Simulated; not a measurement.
**C2H8GeSi: a short trajectory**

Aim: follow C2H8GeSi for 20 steps with a Nosé-Hoover thermostat (1000 K) and see how far bonds stretch and how energy moves between motion and potential.

The runs use an electronic-structure code, Gaussian basis; revPBE/6-31G* with D3(BJ) dispersion.

### 1 Structure used throughout

The structure was relaxed beforehand with PBE0-D4 in a triple-zeta def2 set.

SMILES `[SiH3]/C=[CH]/[GeH3]`, 12 atoms, charge 0, spin multiplicity 1.

Atoms are counted from 1 here; the program's logs count them from 0.

Bond lengths: Si1–C2 1.863 Å, Si1–H5 1.487 Å, Si1–H6 1.488 Å, Si1–H7 1.488 Å, C2–C3 1.334 Å, C2–H8 1.091 Å, C3–Ge4 1.943 Å, C3–H9 1.090 Å, Ge4–H10 1.537 Å, Ge4–H11 1.539 Å, Ge4–H12 1.539 Å. Angles: C2–Si1–H5 108.8°, C2–Si1–H6 110.7°, C2–Si1–H7 110.7°, H5–Si1–H6 109.5°, H5–Si1–H7 109.5°, H6–Si1–H7 107.6°, Si1–C2–C3 123.2°, Si1–C2–H8 118.2°, C3–C2–H8 118.6°, C2–C3–Ge4 123.6°, C2–C3–H9 119.0°, Ge4–C3–H9 117.4°, C3–Ge4–H10 108.3°, C3–Ge4–H11 110.4°, C3–Ge4–H12 110.4°, H10–Ge4–H11 109.7°, H10–Ge4–H12 109.8°, H11–Ge4–H12 108.1°.

### 2 The run

Contents of in.yaml:

```yaml
crystal:
  periodic: [false, false, false]
  atoms:
    - {symbol: Si, position_ang: [-0.325708, 2.295287, 0.130359]}
    - {symbol: C, position_ang: [-0.294562, 0.497446, -0.358511]}
    - {symbol: C, position_ang: [0.301109, -0.447799, 0.371116]}
    - {symbol: Ge, position_ang: [0.340808, -2.325786, -0.127339]}
    - {symbol: H, position_ang: [0.402157, 2.455666, 1.416592]}
    - {symbol: H, position_ang: [0.320730, 3.136541, -0.913514]}
    - {symbol: H, position_ang: [-1.726020, 2.773661, 0.290128]}
    - {symbol: H, position_ang: [-0.788129, 0.206811, -1.287119]}
    - {symbol: H, position_ang: [0.796026, -0.164385, 1.299972]}
    - {symbol: H, position_ang: [-0.410573, -2.489058, -1.458525]}
    - {symbol: H, position_ang: [-0.331868, -3.184517, 0.958158]}
    - {symbol: H, position_ang: [1.793129, -2.808967, -0.287117]}
basis:
  gaussian: {orbitals: "6-31G*"}
hamiltonian: {xc: {name: revPBE}, dispersion: d3bj}
md: {timestep: 0.5 fs, n_steps: 20, ensemble: nvt_nose_hoover, temperature: 1000, initial_velocities: maxwell_boltzmann, seed: 546}
```

On the command line:

```bash
> dft run in.yaml --threads 4 --pin off --events-out ev --progress --plain --max-ram 10444MiB
```

Output (excerpt; [...] marks lines left out):

```text
Functional definition: revPBE
  name "revPBE"
  cite "Zhang & Yang, Phys. Rev. Lett. 80, 890 (1998) doi:10.1103/PhysRevLett.80.890"
  cite "Perdew, Burke & Ernzerhof, Phys. Rev. Lett. 77, 3865 (1996) doi:10.1103/PhysRevLett.77.3865"
[...]
1255 factors; their error is unknown
[...]
mean field -66584.25427696 eV, -2446.9262122498 hartree, gradient 1.3e-5 eV, S^2 0.000000; 0 other end points of the search recorded, 0 dependent functions left out
[...]
reference -66584.25433598 eV, -2446.9262144188 hartree; 33, 33 occupied and 67, 67 virtual orbitals, 1255 factors
md step     0: t =     0.00 fs  T =  1000.0 K  F+E_penalty+E_count = -66584.88631709 eV  E_kin = 1.292600 eV  conserved = -66583.59371710 eV  (28 SCF iters)
[...]
md step     5: t =     2.50 fs  T =   753.0 K  F+E_penalty+E_count = -66584.56397406 eV  E_kin = 0.973282 eV  conserved = -66583.59072459 eV  (32 SCF iters, 3 dispersion substeps)
[...]
md step    10: t =     5.00 fs  T =   463.8 K  F+E_penalty+E_count = -66584.18957563 eV  E_kin = 0.599482 eV  conserved = -66583.59037189 eV  (32 SCF iters, 3 dispersion substeps)
[...]
md step    15: t =     7.50 fs  T =   361.3 K  F+E_penalty+E_count = -66584.05638632 eV  E_kin = 0.467002 eV  conserved = -66583.59015461 eV  (32 SCF iters, 3 dispersion substeps)
[...]
md step    19: t =     9.50 fs  T =   414.3 K  F+E_penalty+E_count = -66584.12611527 eV  E_kin = 0.535521 eV  conserved = -66583.59204848 eV  (32 SCF iters, 3 dispersion substeps)
[...]
md step    20: t =    10.00 fs  T =   412.6 K  F+E_penalty+E_count = -66584.12409178 eV  E_kin = 0.533368 eV  conserved = -66583.59239901 eV  (29 SCF iters, 3 dispersion substeps)
Total energy: -66584.12415097 eV, -2446.9214302076 hartree
Atom 0 at    -0.355876     2.338930     0.161941 Å, force    -0.374098    -2.796989    -1.143487 eV/Å
Atom 1 at    -0.282502     0.437890    -0.430169 Å, force     0.873511     0.515579     0.187517 eV/Å
Atom 2 at     0.403342    -0.495236     0.302303 Å, force    -0.609373     2.058026     0.284320 eV/Å
Atom 3 at     0.330583    -2.316448    -0.110401 Å, force    -0.323567    -1.387372    -0.733919 eV/Å
Atom 4 at     0.445646     2.209203     1.395184 Å, force    -0.230595     0.415933     0.679680 eV/Å
Atom 5 at     0.582652     2.972940    -0.819749 Å, force    -0.536041     0.719772    -0.116118 eV/Å
Atom 6 at    -1.916993     2.476074     0.204806 Å, force     1.134398     0.733734     0.096920 eV/Å
Atom 7 at    -0.647711     0.124380    -1.436934 Å, force    -0.355362     0.175956     0.592086 eV/Å
Atom 8 at     0.937262    -0.146431     1.196990 Å, force    -0.161403    -0.092492     0.208114 eV/Å
Atom 9 at    -0.453141    -2.315022    -1.467448 Å, force     0.015105    -0.257335     0.103998 eV/Å
Atom 10 at    -0.454053    -3.235159     0.931683 Å, force     0.439041     0.337026    -0.295536 eV/Å
Atom 11 at     1.777230    -2.774167    -0.412530 Å, force     0.128383    -0.421839     0.136426 eV/Å
Dipole moment:    -0.049124     0.282363     0.080440 e Å
```

Wall time 17 s (4 threads of Intel Xeon Platinum 8559C, shared host).

### 3 Frames and traces

Step by step, with energies from the first frame:

```
time (fs)  T (K)  potential (meV)  conserved (meV)  Si1–H5 (Å)
      0.0   1000              0.0             0.00       1.487
      0.5    989             15.3             0.40       1.520
      1.0    950             65.9             1.10       1.552
      1.5    892            141.5             1.89       1.584
      2.0    824            230.4             2.56       1.612
      2.5    753            322.3             2.99       1.638
      3.0    685            410.7             3.18       1.659
      3.5    621            492.6             3.21       1.676
      4.0    564            567.5             3.20       1.688
      4.5    511            635.7             3.24       1.695
      5.0    464            696.7             3.34       1.697
      5.5    423            749.2             3.50       1.694
      6.0    392            790.6             3.66       1.686
      6.5    370            818.5             3.75       1.673
      7.0    360            831.6             3.73       1.656
      7.5    361            829.9             3.56       1.633
      8.0    372            816.0             3.23       1.607
      8.5    388            794.9             2.76       1.577
      9.0    404            773.6             2.20       1.545
      9.5    414            760.2             1.67       1.511
     10.0    413            762.2             1.32       1.477
```

Positions (Å) and forces (eV/Å) at 10.0 fs:

```xyz
12

Si   -0.356    2.339    0.162   -0.374   -2.797   -1.143
C    -0.283    0.438   -0.430    0.874    0.516    0.188
C     0.403   -0.495    0.302   -0.609    2.058    0.284
Ge    0.331   -2.316   -0.110   -0.324   -1.387   -0.734
H     0.446    2.209    1.395   -0.231    0.416    0.680
H     0.583    2.973   -0.820   -0.536    0.720   -0.116
H    -1.917    2.476    0.205    1.134    0.734    0.097
H    -0.648    0.124   -1.437   -0.355    0.176    0.592
H     0.937   -0.146    1.197   -0.161   -0.092    0.208
H    -0.453   -2.315   -1.467    0.015   -0.257    0.104
H    -0.454   -3.235    0.932    0.439    0.337   -0.296
H     1.777   -2.774   -0.413    0.128   -0.422    0.136
```

### 4 Outcome

| quantity | value |
| --- | --- |
| length | 20 steps of 0.5 fs |
| temperature, first and last frame | 1000, 413 K |
| temperature, second half | mean 396 K, from 360 to 464 K |
| swing of the potential | 832 meV |
| largest change of the conserved energy | 3.75 meV |
| range of Si1–H5 | 1.477 to 1.697 Å |

**Reading.** The conserved energy moves by 3.75 meV, 0.5 % of the potential's swing, so the step is short enough for this stretch. Si1–H5 swings most, by 0.22 Å; no bond breaks. A run of 10 fs gives no averages.
